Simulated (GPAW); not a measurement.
BiTe:

```xyz
2
Lattice="0.0000 3.2350 3.2350 3.2350 0.0000 3.2350 3.2350 3.2350 0.0000" Properties=species:S:1:pos:R:3 pbc="T T T"
Bi    0.0000    0.0000    0.0000
Te    3.2350    3.2350    3.2350
```

| Quantity | Value |
| --- | --- |
| Program | GPAW 26.7.0 |
| Task | relaxation of cell and atoms |
| Functional | PBEsol |
| Potentials or basis | PAW data sets generated in the run's folder for this functional |
| Cutoff | 600 eV |
| Basis | pw |
| k mesh | 7 × 7 × 7 |
| Occupations | fermi-dirac, width 0.05 eV |
| Spin | no spin polarisation |

At the start: pressure -1.8 GPa; volume 33.86 Å³/atom.

Q: Where does the relaxation end?

A: Over 3 steps the energy falls by 6.5 meV/atom and the volume is 32.62 Å³/atom (-3.6 %); space group Fm-3m (No. 225, to 0.05 Å).

Step by step:
```tsv
step	energy change (eV)	largest force (eV/Å)	pressure (GPa)	volume (Å³)
1	0.0000	0.0000	-1.76	67.71
2	-0.0052	0.0000	-1.39	67.17
3	-0.0130	0.0000	0.07	65.25
```

Final structure:
```yaml
crystal:
  lattice:
    - [0.00000, 3.19529, 3.19529]
    - [3.19529, 0.00000, 3.19529]
    - [3.19529, 3.19529, 0.00000]
  atoms:
    - { symbol: Bi, position: [0.00000, 0.00000, 0.00000] }
    - { symbol: Te, position: [0.50000, 0.50000, 0.50000] }
```

Caveat: the real-space grid changes only in steps as the cell moves.

Time and hardware: the PBEsol cell relaxation behind this (2 atoms in its input) took 73 s of wall time on one thread of Intel Xeon Platinum 8259CL (Skylake/Cascade Lake). The host was shared, so the time is rough.
